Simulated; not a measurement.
# SiGeH₃ (doublet): correlated methods under varied settings at a displaced geometry (v1)

Aim: run SiGeH₃ (doublet) at one geometry under a spread of methods and options, and see what each costs and gives.

Method: the settings change from run to run; program: unnamed code, Gaussian basis.

20 further runs of the same task are left out: 5 that didn't finish, 15 set aside as unsound or not needed.

## (1) The system

The geometry is a PBE0/def2-TZVP stationary point (not a proven minimum) with its atoms shifted at random (size 0.040 Å). No spin-orbit coupling is included. The filled d shell of Ge may be among the frozen orbitals whatever the setting's name suggests; the logs give the count.

5 atoms, charge 0, spin multiplicity 2.

Atoms are counted from 1 here; the program's logs count them from 0.

Bond lengths: Si1–Ge2 2.335 Å, Si1–H3 1.490 Å, Ge2–H4 1.570 Å, Ge2–H5 1.600 Å. Angles: Ge2–Si1–H3 87.3°, Si1–Ge2–H4 127.7°, Si1–Ge2–H5 124.9°, H4–Ge2–H5 103.5°.

## (2) CASSCF(1,6)/cc-pVDZ

The input, in.yaml:

```yaml
crystal:
  periodic: [false, false, false]
  atoms:
    - {symbol: Si, position_ang: [-0.027518, 0.102205, 1.695640]}
    - {symbol: Ge, position_ang: [0.013652, -0.020597, -0.635440]}
    - {symbol: H, position_ang: [0.282856, -1.354743, 1.707860]}
    - {symbol: H, position_ang: [-0.380677, -1.242103, -1.540293]}
    - {symbol: H, position_ang: [-0.119304, 1.233374, -1.620548]}
basis:
  gaussian: {orbitals: cc-pVDZ}
magnetization: {spin_polarized: false, initial_magnetization: 1}
correlation: {active_space: {window: {electrons: 1, orbitals: 6}}}
scf: {lower_state_search: light}
```

Launch:

```bash
$ dft run in.yaml --threads 1 --pin off --events-out ev --progress --plain --max-ram 2393MiB
```

Standard output:

```text
Functional definition: HF
  name "HF"
  cite "Fock, Z. Phys. 61, 126 (1930) doi:10.1007/BF01340294"
  parent pbe
  exchange = exact_x
  correlation = 0
641 factors; integrals over basis functions are off by at most 1.3e-3 eV
mean field evaluation 1: about -64379.4279 eV, gradient 9.4e0 eV
mean field evaluation 2: about -64379.4415 eV, gradient 9.4e0 eV
mean field evaluation 4: about -64380.0773 eV, gradient 1.1e0 eV
mean field evaluation 8: about -64380.1087 eV, gradient 2.1e-1 eV
mean field evaluation 16: about -64366.3054 eV, gradient 1.9e1 eV
mean field evaluation 32: about -64379.7242 eV, gradient 4.8e0 eV
mean field -64380.11199274 eV, -2365.9254773260 hartree, gradient 1.9e-6 eV, S^2 0.750000; 4 other end points of the search recorded, 0 dependent functions left out
reference -64380.11199274 eV, -2365.9254773260 hartree; 25, 24 occupied and 35, 36 virtual orbitals, 641 factors
state -64380.11199274 eV, -2365.9254773260 hartree
Total energy: -64380.11199274 eV, -2365.9254773260 hartree
```

Wall time 4.2 s (1 thread of Arm Neoverse V1, shared host).

From the report: 6 determinants; active occupations 1.00, 0.00, 0.00, 0.00, 0.00, 0.00. With so small a space the active step adds no correlation: the energy is the mean field's.

## (3) BCCD on ROHF/6-31G

in.yaml, as its differences from that of step 2:

```diff
@@ -9,5 +9,5 @@
 basis:
-  gaussian: {orbitals: cc-pVDZ}
+  gaussian: {orbitals: 6-31G}
 magnetization: {spin_polarized: false, initial_magnetization: 1}
-correlation: {active_space: {window: {electrons: 1, orbitals: 6}}}
-scf: {lower_state_search: light}
+correlation: {method: bccd, electrons: outside_noble_gas}
+accuracy: high
```

Launched as before.

Standard output, cut to the lines that bear on the results:

```text
Functional definition: HF
  name "HF"
  cite "Fock, Z. Phys. 61, 126 (1930) doi:10.1007/BF01340294"
  parent pbe
[...]
909 factors; integrals over basis functions are off by at most 4.8e-9 eV
[...]
mean field -64370.21148989 eV, -2365.5616405569 hartree, gradient 9.0e-8 eV, S^2 0.750000; 5 other end points of the search recorded, 0 dependent functions left out
[...]
determinant -64370.21148989 eV, -2365.5616405569 hartree, with singles and doubles -64373.62708267 eV, -2365.6871612766 hartree
determinant -64368.76337513 eV, -2365.5084233211 hartree, with singles and doubles -64372.74941505 eV, -2365.6549075866 hartree
determinant -64367.48166299 eV, -2365.4613212688 hartree, with singles and doubles -64371.20953691 eV, -2365.5983181086 hartree
19 core orbitals not correlated: weight in the atoms' cores, before any rotation towards them, 0.998 or more for the frozen orbitals, at most 0.001 for the correlated occupied ones
reference -64370.21148989 eV, -2365.5616405569 hartree; 6, 5 occupied and 23, 24 virtual orbitals, 909 factors
second order -2.48075388 eV of doubles, -0.02773366 eV of singles
cycle   1  -3.43167817 eV  change   -1.6e-2 eV  update   1.7e-2
[...]
cycle  29  -3.42335599 eV  change  -3.8e-10 eV  update  7.9e-10
Total energy: -64373.63484588 eV, -2365.6874465693 hartree
```

It took 4.9 s on 1 thread of Arm Neoverse V1, shared host.

From the report: correlation -3.4234 eV; largest double amplitude 0.09.

## (4) CCSD(T)/cc-pVDZ

in.yaml, as its differences from that of step 3:

```diff
@@ -9,5 +9,7 @@
 basis:
-  gaussian: {orbitals: 6-31G}
+  gaussian: {orbitals: cc-pVDZ}
 magnetization: {spin_polarized: false, initial_magnetization: 1}
-correlation: {method: bccd, electrons: outside_noble_gas}
-accuracy: high
+hamiltonian: {xc: {name: PBE}}
+correlation: {method: ccsd_t, electrons: outside_noble_gas}
+scf: {omitted_lower_state_checks: [cluster_reference]}
+output: {forces: true}
```

Launched as before.

Standard output, cut to the lines that bear on the results:

```text
Functional definition: PBE
  name "PBE"
  cite "Perdew, Burke & Ernzerhof, Phys. Rev. Lett. 77, 3865 (1996) doi:10.1103/PhysRevLett.77.3865"
  parent pbe
[...]
641 factors; integrals over basis functions are off by at most 1.3e-3 eV
[...]
mean field -64428.57783687 eV, -2367.7065642462 hartree, gradient 8.5e-6 eV, S^2 0.750000; 4 other end points of the search recorded, 0 dependent functions left out
19 core orbitals not correlated: weight in the atoms' cores, before any rotation towards them, 0.999 or more for the frozen orbitals, at most 0.000 for the correlated occupied ones
reference -64379.23374614 eV, -2365.8932023585 hartree; 6, 5 occupied and 35, 36 virtual orbitals, 641 factors
second order -5.04308832 eV of doubles, -0.40666939 eV of singles
cycle   1  -6.01671707 eV  change   -5.7e-1 eV  update   7.3e-2
[...]
cycle  19  -6.31432458 eV  change   -1.1e-7 eV  update   3.9e-7
perturbative correction -0.22329382 eV, -0.0082058967 hartree
[...]
Total energy: -64385.77136454 eV, -2366.1334554037 hartree
Atom 0 at    -0.027518     0.102205     1.695640 Å, force    -0.107700     0.648770     0.264505 eV/Å
Atom 1 at     0.013652    -0.020597    -0.635440 Å, force    -0.197464     0.451267    -1.053995 eV/Å
Atom 2 at     0.282856    -1.354743     1.707860 Å, force     0.131542    -0.736512     0.150079 eV/Å
Atom 3 at    -0.380677    -1.242103    -1.540293 Å, force     0.091369     0.078579     0.195184 eV/Å
Atom 4 at    -0.119304     1.233374    -1.620548 Å, force     0.082253    -0.442105     0.444227 eV/Å
Dipole moment:     0.031161    -0.050880    -0.106855 e Å
Checks for a lower state left out: cluster_reference
```

Run time: 12 s. Hardware: 1 thread of Arm Neoverse V1, shared host.

From the report: correlation -6.5376 eV; T1 0.034; largest double amplitude 0.07. The orbitals are Kohn-Sham ones, so correlation energy and T1 don't compare with those on Hartree-Fock orbitals.

## (5) BCCD(T) on ROHF/cc-pVDZ

in.yaml, as its differences from that of step 4:

```diff
@@ -11,5 +11,3 @@
 magnetization: {spin_polarized: false, initial_magnetization: 1}
-hamiltonian: {xc: {name: PBE}}
-correlation: {method: ccsd_t, electrons: outside_noble_gas}
-scf: {omitted_lower_state_checks: [cluster_reference]}
-output: {forces: true}
+correlation: {method: bccd_t, electrons: outside_noble_gas}
+accuracy: high
```

Launched as before.

Standard output, cut to the lines that bear on the results:

```text
Functional definition: HF
  name "HF"
  cite "Fock, Z. Phys. 61, 126 (1930) doi:10.1007/BF01340294"
  parent pbe
[...]
1303 factors; integrals over basis functions are off by at most 4.4e-9 eV
[...]
mean field -64380.11210332 eV, -2365.9254813897 hartree, gradient 2.4e-8 eV, S^2 0.750000; 5 other end points of the search recorded, 0 dependent functions left out
[...]
determinant -64380.11210332 eV, -2365.9254813897 hartree, with singles and doubles -64385.90695138 eV, -2366.1384381281 hartree
determinant -64377.30600760 eV, -2365.8223592740 hartree, with singles and doubles -64383.46303144 eV, -2366.0486257268 hartree
19 core orbitals not correlated: weight in the atoms' cores, before any rotation towards them, 0.999 or more for the frozen orbitals, at most 0.000 for the correlated occupied ones
reference -64380.11210332 eV, -2365.9254813897 hartree; 6, 5 occupied and 35, 36 virtual orbitals, 1303 factors
second order -4.61120676 eV of doubles, -0.04205488 eV of singles
cycle   1  -5.79894872 eV  change   -4.1e-3 eV  update   1.0e-2
[...]
cycle  30  -5.79410202 eV  change   2.9e-10 eV  update   1.1e-9
perturbative correction -0.20103292 eV, -0.0073878236 hartree
Total energy: -64386.10723827 eV, -2366.1457985353 hartree
```

Run time: 13 s. Hardware: 1 thread of Arm Neoverse V1, shared host.

From the report: correlation -5.9951 eV; largest double amplitude 0.06.

## (6) All runs side by side

Where basis and cores are those of an earlier UCCSDT(Q)/cc-pVDZ run (-64386.1636 eV), and the state is the same kind, the miss against it is given.

```tsv
level	correlated	functions	energy (eV)	from UCCSDT(Q) (meV)	time
CASSCF(1,6)/cc-pVDZ		60	-64380.1120	6051.6	4.2 s
BCCD on ROHF/6-31G	outside noble gas	48	-64373.6348		4.9 s
CCSD(T)/cc-pVDZ (on PBE orbitals)	outside noble gas	60	-64385.7714	392.2	12 s
BCCD(T) on ROHF/cc-pVDZ	outside noble gas	60	-64386.1072	56.4	13 s
```

## (7) Summary of results

| quantity | value |
| --- | --- |
| runs | 4 |
| quickest | CASSCF(1,6)/cc-pVDZ, 4.2 s |
| slowest | BCCD(T) on ROHF/cc-pVDZ, 13 s |

In words: Total energies in different bases, with other cores or another treatment of relativity can't be set against each other. BCCD(T) on ROHF/cc-pVDZ took 3 times as long as CASSCF(1,6)/cc-pVDZ; the jobs differ in more than the method. Among the correlated runs with a miss given, it spans +56 to +392 meV. Hartree-Fock, CASSCF and CASCI lack dynamic correlation by design. Cores frozen from Kohn-Sham orbitals shift the total energy.
